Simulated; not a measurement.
**InPt: the effect of functional**

Crystal: InPt.

```xyz
2
Lattice="1.5611 0.9013 4.2701 -1.5611 0.9013 4.2701 0.0000 -1.8026 4.2701" Properties=species:S:1:pos:R:3 pbc="T T T"
Pt    0.0000    0.0000    0.0000
In    0.0000    0.0000    6.4052
```

The cell comes from a database or a generator and needn't be the stable form of this composition.

The cell isn't the ideal one: volume scaled by 0.96.

Alike in all runs:

```yaml
Program: an electronic-structure code
Task: single point
Potentials_or_basis: built-in PAW
k_mesh: 10 × 10 × 10
Occupations: fermi-dirac, width 0.05 eV
Spin: no spin polarisation
```

**Question.** One run gave: pressure -5.4 GPa. Which functional did it use?
A. PBEsol
B. LDA
C. r2SCAN

**Answer.** B.

```csv
functional,cutoff,pressure (GPa)
LDA,420 eV (not typed: the program's choice for these potentials),-5.4
PBEsol,420 eV (not typed: the program's choice for these potentials),-1.4
r2SCAN,500 eV (not typed: the program's choice for these potentials),1.3
```

Caveats: the PAW data sets come from PBE, with cores solved anew for the run's functional, which leaves a small shift of forces and pressure.

Wall times with 2 atoms in the input: LDA single point, 1.7 s; PBEsol single point, 2.2 s; r2SCAN single point, 3.3 s. They ran on 2 threads of Intel Xeon Platinum 8488C (Sapphire Rapids). Each time covers all that its run computed. The hosts were shared, and the program was a development build.
